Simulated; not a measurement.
# C₆H₁₄S: single points with varied inputs

How do the results and run time of C₆H₁₄S respond when the settings are drawn wide?

Computed with an electronic-structure code, Gaussian basis. Level: the settings change from run to run.

### 1 The relaxed structure

The geometry comes from an earlier relaxation with PBE0-D4 in a triple-zeta def2 set; it is a stationary point, not always the lowest conformer.

SMILES `CCCCCCS`, 21 atoms, charge 0, spin multiplicity 1.

Atoms are counted from 1 here; the program's logs count them from 0.

Bond lengths: C1–C2 1.519 Å, C1–H8 1.094 Å, C1–H9 1.092 Å, C1–H10 1.094 Å, C2–C3 1.521 Å, C2–H11 1.095 Å, C2–H12 1.097 Å, C3–C4 1.522 Å, C3–H13 1.098 Å, C3–H14 1.096 Å, C4–C5 1.520 Å, C4–H15 1.094 Å, C4–H16 1.098 Å, C5–C6 1.519 Å, C5–H17 1.097 Å, C5–H18 1.096 Å, C6–S7 1.815 Å, C6–H19 1.091 Å and more. Angles: C2–C1–H8 111.0°, C2–C1–H9 111.7°, C2–C1–H10 111.1°, H8–C1–H9 107.7°, H8–C1–H10 107.4°, H9–C1–H10 107.7°, C1–C2–C3 112.7°, C1–C2–H11 109.2°, C1–C2–H12 109.7°, C3–C2–H11 110.0°, C3–C2–H12 109.0°, H11–C2–H12 106.1°, C2–C3–C4 114.7°, C2–C3–H13 109.2°, C2–C3–H14 108.6°, C4–C3–H13 109.2°, C4–C3–H14 108.8°, H13–C3–H14 105.8° and more.

### 2 PBE0-DH/ANO-RCC-VTZP

File in.yaml:

```yaml
crystal:
  periodic: [false, false, false]
  atoms:
    - {symbol: C, position_ang: [-2.167997, -1.025801, 2.165270]}
    - {symbol: C, position_ang: [-1.241194, -0.124532, 1.367961]}
    - {symbol: C, position_ang: [-0.999121, -0.634554, -0.044716]}
    - {symbol: C, position_ang: [-0.141628, 0.275892, -0.911894]}
    - {symbol: C, position_ang: [1.287024, 0.436926, -0.419609]}
    - {symbol: C, position_ang: [2.169959, 1.250270, -1.350949]}
    - {symbol: S, position_ang: [2.467055, 0.504365, -2.978164]}
    - {symbol: H, position_ang: [-1.754203, -2.034333, 2.254638]}
    - {symbol: H, position_ang: [-2.331954, -0.643848, 3.175533]}
    - {symbol: H, position_ang: [-3.144257, -1.114206, 1.680176]}
    - {symbol: H, position_ang: [-0.288243, -0.026888, 1.898497]}
    - {symbol: H, position_ang: [-1.664302, 0.886019, 1.315633]}
    - {symbol: H, position_ang: [-0.535805, -1.628386, 0.004758]}
    - {symbol: H, position_ang: [-1.968332, -0.780291, -0.535539]}
    - {symbol: H, position_ang: [-0.114910, -0.117116, -1.932667]}
    - {symbol: H, position_ang: [-0.611689, 1.265923, -0.975330]}
    - {symbol: H, position_ang: [1.737564, -0.551396, -0.267072]}
    - {symbol: H, position_ang: [1.295266, 0.931140, 0.558570]}
    - {symbol: H, position_ang: [3.133662, 1.469255, -0.888350]}
    - {symbol: H, position_ang: [1.700767, 2.211967, -1.578342]}
    - {symbol: H, position_ang: [3.172347, -0.550418, -2.538404]}
basis:
  gaussian: {orbitals: ANO-RCC-VTZP}
hamiltonian: {xc: {name: PBE0-DH}}
```

Started as:

```bash
$ dft run in.yaml --threads 2 --pin off --events-out ev --progress --plain --max-ram 32768MiB --backend cuda --devices 0, --max-vram 18GiB
```

What it wrote:

```text
Functional definition: PBE0-DH
  name "PBE0-DH"
  cite "Brémond & Adamo, J. Chem. Phys. 135, 024106 (2011) doi:10.1063/1.3604569"
  cite "Perdew, Burke & Ernzerhof, Phys. Rev. Lett. 77, 3865 (1996) doi:10.1103/PhysRevLett.77.3865"
  parameter a = 1/2
  parameter c = 1/8
  exchange = (1 - a)*pbe_x + a*exact_x
  correlation = (1 - c)*pbe_c + c*(mp2_os + mp2_ss)
2318 factors; integrals over basis functions are off by at most 1.1e-3 eV
mean field evaluation 1: about -17294.9989 eV, gradient 6.2e1 eV
mean field evaluation 2: about -17295.6593 eV, gradient 6.1e1 eV
mean field evaluation 4: about -17304.6505 eV, gradient 4.5e0 eV
mean field evaluation 8: about -17304.7188 eV, gradient 5.1e-1 eV
mean field evaluation 16: about -17304.7194 eV, gradient 1.7e-4 eV
mean field -17304.71941642 eV, -635.9367089932 hartree, gradient 5.1e-6 eV, S^2 0.000000; 0 other end points of the search recorded, 0 dependent functions left out
11 core orbitals not correlated: weight in the atoms' cores, before any rotation towards them, 1.000 or more for the frozen orbitals, at most 0.000 for the correlated occupied ones
reference -17304.71945613 eV, -635.9367104526 hartree; 22, 22 occupied and 377, 377 virtual orbitals, 2318 factors
second order -41.48251263 eV of doubles, -0.00000000 eV of singles
Total energy: -17309.90477021 eV, -636.1272672303 hartree
Relativity: scalar
```

It took 16 s on 1 × H100 (card shared with other runs) with 2 threads of AMD EPYC 7R13, shared host; peak host memory 2.5 GiB.

### 3 r2SCANh/6-31G*

This run has D3(BJ) with three-body dispersion.

Changes to in.yaml since step 2:

```diff
@@ -25,3 +25,4 @@
 basis:
-  gaussian: {orbitals: ANO-RCC-VTZP}
-hamiltonian: {xc: {name: PBE0-DH}}
+  gaussian: {orbitals: "6-31G*"}
+hamiltonian: {xc: {name: r2SCANh}, dispersion: d3bjatm}
+output: {forces: true}
```

Started as:

```bash
$ dft run in.yaml --threads 2 --pin off --events-out ev --progress --plain --max-ram 32768MiB --backend cpu
```

What it wrote, cut to the lines that bear on the results:

```text
Functional definition: r2SCANh
  name "r2SCANh"
  cite "Bursch, Neugebauer, Ehlert & Grimme, J. Chem. Phys. 156, 134105 (2022) doi:10.1063/5.0086040"
  cite "Furness, Kaplan, Ning, Perdew & Sun, J. Phys. Chem. Lett. 11, 8208 (2020) doi:10.1021/acs.jpclett.0c02405"
  cite "Furness, Kaplan, Ning, Perdew & Sun, J. Phys. Chem. Lett. 11, 9248 (2020) doi:10.1021/acs.jpclett.0c03077"
  parent r2scan
[...]
1482 factors; integrals over basis functions are off by at most 7.4e-4 eV
[...]
mean field -17280.50389399 eV, -635.0468049578 hartree, gradient 8.6e-5 eV, S^2 0.000000; 0 other end points of the search recorded, 0 dependent functions left out
[...]
reference -17280.50390321 eV, -635.0468052966 hartree; 33, 33 occupied and 104, 104 virtual orbitals, 1482 factors
Total energy: -17280.65729588 eV, -635.0524423734 hartree
[...]
Atom 11 at    -1.664302     0.886019     1.315633 Å, force    -0.031989     0.077812    -0.003688 eV/Å
Atom 12 at    -0.535805    -1.628386     0.004758 Å, force     0.036515    -0.077302     0.005569 eV/Å
Atom 13 at    -1.968332    -0.780291    -0.535539 Å, force    -0.075379    -0.006384    -0.038079 eV/Å
Atom 14 at    -0.114910    -0.117116    -1.932667 Å, force    -0.005698    -0.031441    -0.067117 eV/Å
Atom 15 at    -0.611689     1.265923    -0.975330 Å, force    -0.031260     0.077030    -0.005127 eV/Å
Atom 16 at     1.737564    -0.551396    -0.267072 Å, force     0.034407    -0.084818     0.025645 eV/Å
Atom 17 at     1.295266     0.931140     0.558570 Å, force     0.007379     0.044910     0.065857 eV/Å
Atom 18 at     3.133662     1.469255    -0.888350 Å, force     0.068783     0.032261     0.064499 eV/Å
Atom 19 at     1.700767     2.211967    -1.578342 Å, force    -0.030430     0.054992     0.011365 eV/Å
Atom 20 at     3.172347    -0.550418    -2.538404 Å, force     0.046746    -0.080612     0.045789 eV/Å
Dipole moment:     0.005708    -0.027774     0.383101 e Å
```

Wall time 8 s (2 threads of AMD EPYC 7R13, shared host); peak memory 0.88 GiB.

Largest force 0.357 eV/Å, dipole 1.85 D.

### 4 r2SCAN0/6-31G*

This run has D3(BJ) with three-body dispersion, relativity set to none.

Changes to in.yaml since step 3:

```diff
@@ -26,3 +26,3 @@
   gaussian: {orbitals: "6-31G*"}
-hamiltonian: {xc: {name: r2SCANh}, dispersion: d3bjatm}
+hamiltonian: {xc: {name: r2SCAN0}, dispersion: d3bjatm, pseudopotentials: {relativity: none}}
 output: {forces: true}
```

The command is unchanged.

What it wrote, cut to the lines that bear on the results:

```text
Functional definition: r2SCAN0
  name "r2SCAN0"
  cite "Bursch, Neugebauer, Ehlert & Grimme, J. Chem. Phys. 156, 134105 (2022) doi:10.1063/5.0086040"
  cite "Furness, Kaplan, Ning, Perdew & Sun, J. Phys. Chem. Lett. 11, 8208 (2020) doi:10.1021/acs.jpclett.0c02405"
  cite "Furness, Kaplan, Ning, Perdew & Sun, J. Phys. Chem. Lett. 11, 9248 (2020) doi:10.1021/acs.jpclett.0c03077"
  parent r2scan
[...]
1482 factors; integrals over basis functions are off by at most 7.4e-4 eV
[...]
mean field -17280.30664875 eV, -635.0395563290 hartree, gradient 5.7e-5 eV, S^2 0.000000; 0 other end points of the search recorded, 0 dependent functions left out
[...]
reference -17280.30665671 eV, -635.0395566215 hartree; 33, 33 occupied and 104, 104 virtual orbitals, 1482 factors
Total energy: -17280.47350270 eV, -635.0456880987 hartree
[...]
Atom 11 at    -1.664302     0.886019     1.315633 Å, force     0.011165    -0.032655     0.001621 eV/Å
Atom 12 at    -0.535805    -1.628386     0.004758 Å, force    -0.011622     0.030628     0.001161 eV/Å
Atom 13 at    -1.968332    -0.780291    -0.535539 Å, force     0.029580     0.012428     0.013812 eV/Å
Atom 14 at    -0.114910    -0.117116    -1.932667 Å, force    -0.011203     0.007460     0.041931 eV/Å
Atom 15 at    -0.611689     1.265923    -0.975330 Å, force     0.018842    -0.029647     0.003524 eV/Å
Atom 16 at     1.737564    -0.551396    -0.267072 Å, force    -0.015068     0.020910     0.006425 eV/Å
Atom 17 at     1.295266     0.931140     0.558570 Å, force     0.004794    -0.007994    -0.040378 eV/Å
Atom 18 at     3.133662     1.469255    -0.888350 Å, force    -0.038008     0.002823     0.011834 eV/Å
Atom 19 at     1.700767     2.211967    -1.578342 Å, force     0.017997    -0.046841     0.040094 eV/Å
Atom 20 at     3.172347    -0.550418    -2.538404 Å, force    -0.026835     0.028727    -0.006184 eV/Å
Dipole moment:     0.005564    -0.027640     0.382350 e Å
```

Run time: 9 s. Hardware: 2 threads of AMD EPYC 7R13, shared host; peak memory 0.88 GiB.

Largest force 0.191 eV/Å, dipole 1.84 D.

### 5 RPA/x2c-TZVPPall

Set apart from the defaults: unrestricted orbitals, density fitting with cc-pVTZ-jkfit.

Changes to in.yaml since step 4:

```diff
@@ -25,4 +25,5 @@
 basis:
-  gaussian: {orbitals: "6-31G*"}
-hamiltonian: {xc: {name: r2SCAN0}, dispersion: d3bjatm, pseudopotentials: {relativity: none}}
-output: {forces: true}
+  gaussian: {orbitals: x2c-TZVPPall, fitting: {mean_field: cc-pVTZ-jkfit}}
+magnetization: {spin_polarized: true, initial_magnetization: 0}
+hamiltonian: {xc: {name: HF}}
+correlation: {method: rpa}
```

Started as:

```bash
$ dft run in.yaml --threads 2 --pin off --events-out ev --progress --plain --max-ram 32768MiB --backend cuda --devices 0, --max-vram 18GiB
```

What it wrote:

```text
Functional definition: HF
  name "HF"
  cite "Fock, Z. Phys. 61, 126 (1930) doi:10.1007/BF01340294"
  parent pbe
  exchange = exact_x
  correlation = 0
1015 factors; integrals over basis functions are off by at most 1.3e0 eV
mean field evaluation 1: about -17250.8029 eV, gradient 3.1e1 eV
mean field evaluation 2: about -17255.5613 eV, gradient 1.2e1 eV
mean field evaluation 4: about -17256.4579 eV, gradient 5.8e-1 eV
mean field -17256.46103407 eV, -634.1632461528 hartree, gradient 1.5e-6 eV, S^2 0.000000; 0 other end points of the search recorded, 0 dependent functions left out
11 core orbitals not correlated: weight in the atoms' cores, before any rotation towards them, 1.000 or more for the frozen orbitals, at most 0.000 for the correlated occupied ones
reference -17256.46103407 eV, -634.1632461528 hartree; 22, 22 occupied and 391, 391 virtual orbitals, 1015 factors
Total energy: -17297.92689155 eV, -635.6870883086 hartree
Relativity: scalar
```

Run time: 9 s. Hardware: 1 × H100 (card shared with other runs) with 2 threads of AMD EPYC 7R13, shared host; peak host memory 1.5 GiB.

⟨S²⟩ 0.000.

### 6 RPBE/cc-pVTZ

Set apart from the defaults: D3(BJ) dispersion.

Changes to in.yaml since step 5:

```diff
@@ -25,5 +25,4 @@
 basis:
-  gaussian: {orbitals: x2c-TZVPPall, fitting: {mean_field: cc-pVTZ-jkfit}}
-magnetization: {spin_polarized: true, initial_magnetization: 0}
-hamiltonian: {xc: {name: HF}}
-correlation: {method: rpa}
+  gaussian: {orbitals: cc-pVTZ}
+hamiltonian: {xc: {name: RPBE}, dispersion: d3bj}
+output: {forces: true}
```

Same command.

What it wrote, cut to the lines that bear on the results:

```text
Functional definition: RPBE
  name "RPBE"
  cite "Hammer, Hansen & Nørskov, Phys. Rev. B 59, 7413 (1999) doi:10.1103/PhysRevB.59.7413"
  cite "Perdew, Burke & Ernzerhof, Phys. Rev. Lett. 77, 3865 (1996) doi:10.1103/PhysRevLett.77.3865"
[...]
2092 factors; their error is unknown
[...]
mean field -17288.35347540 eV, -635.3352717539 hartree, gradient 2.5e-5 eV, S^2 0.000000; 0 other end points of the search recorded, 0 dependent functions left out
[...]
reference -17288.35353155 eV, -635.3352738175 hartree; 33, 33 occupied and 377, 377 virtual orbitals, 2092 factors
Total energy: -17290.56694119 eV, -635.4166151215 hartree
Atom 0 at    -2.167997    -1.025801     2.165270 Å, force    -0.089234    -0.081492     0.080713 eV/Å
Atom 1 at    -1.241194    -0.124532     1.367961 Å, force     0.079230     0.125519     0.042741 eV/Å
[...]
Atom 11 at    -1.664302     0.886019     1.315633 Å, force    -0.076221     0.183100    -0.020238 eV/Å
Atom 12 at    -0.535805    -1.628386     0.004758 Å, force     0.089891    -0.168531     0.017695 eV/Å
Atom 13 at    -1.968332    -0.780291    -0.535539 Å, force    -0.185025    -0.023857    -0.080442 eV/Å
Atom 14 at    -0.114910    -0.117116    -1.932667 Å, force     0.035624    -0.061526    -0.177333 eV/Å
Atom 15 at    -0.611689     1.265923    -0.975330 Å, force    -0.073632     0.175617     0.000233 eV/Å
Atom 16 at     1.737564    -0.551396    -0.267072 Å, force     0.075498    -0.166220     0.006449 eV/Å
Atom 17 at     1.295266     0.931140     0.558570 Å, force    -0.008349     0.090115     0.170181 eV/Å
Atom 18 at     3.133662     1.469255    -0.888350 Å, force     0.182630     0.030140     0.076523 eV/Å
Atom 19 at     1.700767     2.211967    -1.578342 Å, force    -0.090222     0.150187    -0.057349 eV/Å
Atom 20 at     3.172347    -0.550418    -2.538404 Å, force     0.169146    -0.252610     0.132974 eV/Å
Dipole moment:    -0.001506     0.000772     0.325175 e Å
```

Wall time 8.5 s (1 × H100 (card shared with other runs) with 2 threads of AMD EPYC 7R13, shared host); peak host memory 0.91 GiB.

Largest force 0.521 eV/Å, dipole 1.56 D.

### 7 RPBE/aug-cc-pVDZ

This run has multiplicity 3, atoms shaken by 0.08 Å, D3(BJ) dispersion.

File in.yaml:

```yaml
crystal:
  periodic: [false, false, false]
  atoms:
    - {symbol: C, position_ang: [-2.104887, -1.028258, 2.159456]}
    - {symbol: C, position_ang: [-1.162395, -0.130717, 1.291978]}
    - {symbol: C, position_ang: [-1.125541, -0.582347, 0.047021]}
    - {symbol: C, position_ang: [-0.193898, 0.267103, -0.874382]}
    - {symbol: C, position_ang: [1.343401, 0.452849, -0.505476]}
    - {symbol: C, position_ang: [2.104073, 1.314496, -1.352298]}
    - {symbol: S, position_ang: [2.421582, 0.572554, -3.082737]}
    - {symbol: H, position_ang: [-1.605306, -2.001068, 2.286295]}
    - {symbol: H, position_ang: [-2.180439, -0.658689, 3.158819]}
    - {symbol: H, position_ang: [-3.096754, -1.018147, 1.694084]}
    - {symbol: H, position_ang: [-0.368735, -0.140853, 1.720867]}
    - {symbol: H, position_ang: [-1.767471, 0.896497, 1.163960]}
    - {symbol: H, position_ang: [-0.538465, -1.711854, -0.040092]}
    - {symbol: H, position_ang: [-2.037368, -0.777066, -0.467490]}
    - {symbol: H, position_ang: [-0.151837, -0.183576, -1.841125]}
    - {symbol: H, position_ang: [-0.745451, 1.225967, -0.960454]}
    - {symbol: H, position_ang: [1.584080, -0.554187, -0.347198]}
    - {symbol: H, position_ang: [1.235949, 0.923271, 0.710661]}
    - {symbol: H, position_ang: [3.122651, 1.415327, -0.869508]}
    - {symbol: H, position_ang: [1.744364, 2.232498, -1.698655]}
    - {symbol: H, position_ang: [3.173942, -0.403972, -2.607850]}
basis:
  gaussian: {orbitals: aug-cc-pVDZ}
magnetization: {spin_polarized: true, initial_magnetization: 2}
hamiltonian: {xc: {name: RPBE}, dispersion: d3bj}
output: {forces: true}
```

The command is unchanged.

What it wrote:

```text
Functional definition: RPBE
  name "RPBE"
  cite "Hammer, Hansen & Nørskov, Phys. Rev. B 59, 7413 (1999) doi:10.1103/PhysRevB.59.7413"
  cite "Perdew, Burke & Ernzerhof, Phys. Rev. Lett. 77, 3865 (1996) doi:10.1103/PhysRevLett.77.3865"
  parameter kappa = 0.804
  parameter beta = 0.06672455060314922
  exchange = rpbe_x(kappa = kappa, mu = beta*pi^2/3)
  correlation = pbe_c(beta = beta)
2646 factors; their error is unknown
mean field evaluation 1: about -17229.3624 eV, gradient 9.0e1 eV
mean field evaluation 2: about -16319.3659 eV, gradient 3.0e2 eV
mean field evaluation 4: about -17176.8777 eV, gradient 9.6e1 eV
mean field evaluation 8: about -17277.9741 eV, gradient 4.2e0 eV
mean field evaluation 16: about -17278.0558 eV, gradient 5.3e-2 eV
mean field evaluation 32: about -17271.7431 eV, gradient 2.0e1 eV
mean field evaluation 64: about -17276.0388 eV, gradient 4.8e0 eV
mean field evaluation 96: about -17278.0057 eV, gradient 8.7e-1 eV
mean field -17278.05579104 eV, -634.9568388339 hartree, gradient 2.6e-5 eV, S^2 2.003251; 6 other end points of the search recorded, 0 dependent functions left out
the calculation of the forces begins
reference -17278.05590401 eV, -634.9568429854 hartree; 34, 32 occupied and 257, 259 virtual orbitals, 2646 factors
Total energy: -17280.29585340 eV, -635.0391596071 hartree
Atom 0 at    -2.104887    -1.028258     2.159456 Å, force     0.747419     0.378181    -0.572914 eV/Å
Atom 1 at    -1.162395    -0.130717     1.291978 Å, force   -13.293576     3.112494     2.088108 eV/Å
Atom 2 at    -1.125541    -0.582347     0.047021 Å, force     5.120362    -5.509979    -8.321936 eV/Å
Atom 3 at    -0.193898     0.267103    -0.874382 Å, force    -0.231657     1.072588     0.245500 eV/Å
Atom 4 at     1.343401     0.452849    -0.505476 Å, force    -5.248492     1.524789     5.156018 eV/Å
Atom 5 at     2.104073     1.314496    -1.352298 Å, force     3.029830    -0.619580     0.654923 eV/Å
Atom 6 at     2.421582     0.572554    -3.082737 Å, force    -1.557980     1.650793    -3.493537 eV/Å
Atom 7 at    -1.605306    -2.001068     2.286295 Å, force    -0.412511    -0.467334    -0.423040 eV/Å
Atom 8 at    -2.180439    -0.658689     3.158819 Å, force    -0.265555     0.726392     1.207865 eV/Å
Atom 9 at    -3.096754    -1.018147     1.694084 Å, force    -0.229843    -0.606130     0.014197 eV/Å
Atom 10 at    -0.368735    -0.140853     1.720867 Å, force    10.468903     0.987691     5.539687 eV/Å
Atom 11 at    -1.767471     0.896497     1.163960 Å, force     1.623430    -1.108048     1.001533 eV/Å
Atom 12 at    -0.538465    -1.711854    -0.040092 Å, force    -1.410203     2.092069     0.496088 eV/Å
Atom 13 at    -2.037368    -0.777066    -0.467490 Å, force    -1.300326     0.032310    -0.554985 eV/Å
Atom 14 at    -0.151837    -0.183576    -1.841125 Å, force    -0.303029    -0.531120    -1.436791 eV/Å
Atom 15 at    -0.745451     1.225967    -0.960454 Å, force     0.470913     0.303736    -0.246145 eV/Å
Atom 16 at     1.584080    -0.554187    -0.347198 Å, force     1.685910    -1.929212     0.085657 eV/Å
Atom 17 at     1.235949     0.923271     0.710661 Å, force     0.737843    -1.035418    -2.822678 eV/Å
Atom 18 at     3.122651     1.415327    -0.869508 Å, force    -0.129243     0.173673    -0.490296 eV/Å
Atom 19 at     1.744364     2.232498    -1.698655 Å, force    -1.109876     1.883477    -0.022821 eV/Å
Atom 20 at     3.173942    -0.403972    -2.607850 Å, force     1.607680    -2.131374     1.895567 eV/Å
Dipole moment:    -0.222046     0.006680     0.167207 e Å
```

Wall time 20 s (1 × H100 (card shared with other runs) with 2 threads of AMD EPYC 7R13, shared host); peak host memory 1 GiB.

Largest force 13.812 eV/Å, dipole 1.34 D, ⟨S²⟩ 2.003.

### 8 HF/x2c-TZVPPall

This run has atoms shaken by 0.08 Å.

File in.yaml:

```yaml
crystal:
  periodic: [false, false, false]
  atoms:
    - {symbol: C, position_ang: [-2.195765, -1.042093, 2.134654]}
    - {symbol: C, position_ang: [-1.184440, 0.001274, 1.418367]}
    - {symbol: C, position_ang: [-0.899209, -0.796098, -0.005911]}
    - {symbol: C, position_ang: [-0.170891, 0.198276, -0.889169]}
    - {symbol: C, position_ang: [1.260205, 0.336812, -0.425391]}
    - {symbol: C, position_ang: [2.077751, 1.132839, -1.258673]}
    - {symbol: S, position_ang: [2.418142, 0.437318, -2.879133]}
    - {symbol: H, position_ang: [-1.723450, -2.048268, 2.280351]}
    - {symbol: H, position_ang: [-2.259368, -0.774439, 3.468215]}
    - {symbol: H, position_ang: [-3.050859, -1.117622, 1.717252]}
    - {symbol: H, position_ang: [-0.379321, -0.019974, 1.991171]}
    - {symbol: H, position_ang: [-1.676846, 0.889478, 1.274990]}
    - {symbol: H, position_ang: [-0.464915, -1.471023, -0.009325]}
    - {symbol: H, position_ang: [-2.012648, -0.612800, -0.497695]}
    - {symbol: H, position_ang: [-0.116952, -0.290006, -1.961740]}
    - {symbol: H, position_ang: [-0.602497, 1.395058, -1.022666]}
    - {symbol: H, position_ang: [1.807488, -0.603216, -0.323089]}
    - {symbol: H, position_ang: [1.209417, 0.884998, 0.577520]}
    - {symbol: H, position_ang: [3.260610, 1.567930, -0.870806]}
    - {symbol: H, position_ang: [1.681867, 2.278480, -1.641320]}
    - {symbol: H, position_ang: [3.095777, -0.521800, -2.567640]}
basis:
  gaussian: {orbitals: x2c-TZVPPall}
hamiltonian: {xc: {name: HF}}
output: {forces: true}
```

The command is unchanged.

What it wrote, cut to the lines that bear on the results:

```text
Functional definition: HF
  name "HF"
  cite "Fock, Z. Phys. 61, 126 (1930) doi:10.1007/BF01340294"
  parent pbe
[...]
2557 factors; their error is unknown
[...]
mean field -17248.35264064 eV, -633.8652681900 hartree, gradient 2.6e-5 eV, S^2 0.000000; 0 other end points of the search recorded, 0 dependent functions left out
[...]
reference -17248.35264064 eV, -633.8652681900 hartree; 33, 33 occupied and 391, 391 virtual orbitals, 2557 factors
Total energy: -17248.35264064 eV, -633.8652681900 hartree
Relativity: scalar
Atom 0 at    -2.195765    -1.042093     2.134654 Å, force     7.843458     1.379833     7.583641 eV/Å
Atom 1 at    -1.184440     0.001274     1.418367 Å, force    -3.685381    -7.504429    -2.346870 eV/Å
Atom 2 at    -0.899209    -0.796098    -0.005911 Å, force   -16.670614    26.615707    -0.144406 eV/Å
[...]
Atom 11 at    -1.676846     0.889478     1.274990 Å, force    -0.497688     2.041977    -0.454539 eV/Å
Atom 12 at    -0.464915    -1.471023    -0.009325 Å, force    11.558125   -20.753517     0.417807 eV/Å
Atom 13 at    -2.012648    -0.612800    -0.497695 Å, force     2.868430    -2.446521     1.274331 eV/Å
Atom 14 at    -0.116952    -0.290006    -1.961740 Å, force    -0.401314     1.504706     2.107373 eV/Å
Atom 15 at    -0.602497     1.395058    -1.022666 Å, force     0.806300    -4.134941     0.589441 eV/Å
Atom 16 at     1.807488    -0.603216    -0.323089 Å, force    -0.685177    -0.099704     0.446816 eV/Å
Atom 17 at     1.209417     0.884998     0.577520 Å, force     0.342780    -1.281295    -1.177949 eV/Å
Atom 18 at     3.260610     1.567930    -0.870806 Å, force    -4.074075    -1.998153    -0.440016 eV/Å
Atom 19 at     1.681867     2.278480    -1.641320 Å, force     0.458782    -3.651560     1.638199 eV/Å
Atom 20 at     3.095777    -0.521800    -2.567640 Å, force     2.472868    -3.439525     1.262141 eV/Å
Dipole moment:     0.034236    -0.075282     0.266393 e Å
```

Wall time 12 s (1 × H100 (card shared with other runs) with 2 threads of AMD EPYC 7R13, shared host); peak host memory 0.95 GiB.

Largest force 31.406 eV/Å, dipole 1.34 D.

(Part 1 of 2 ends here.)
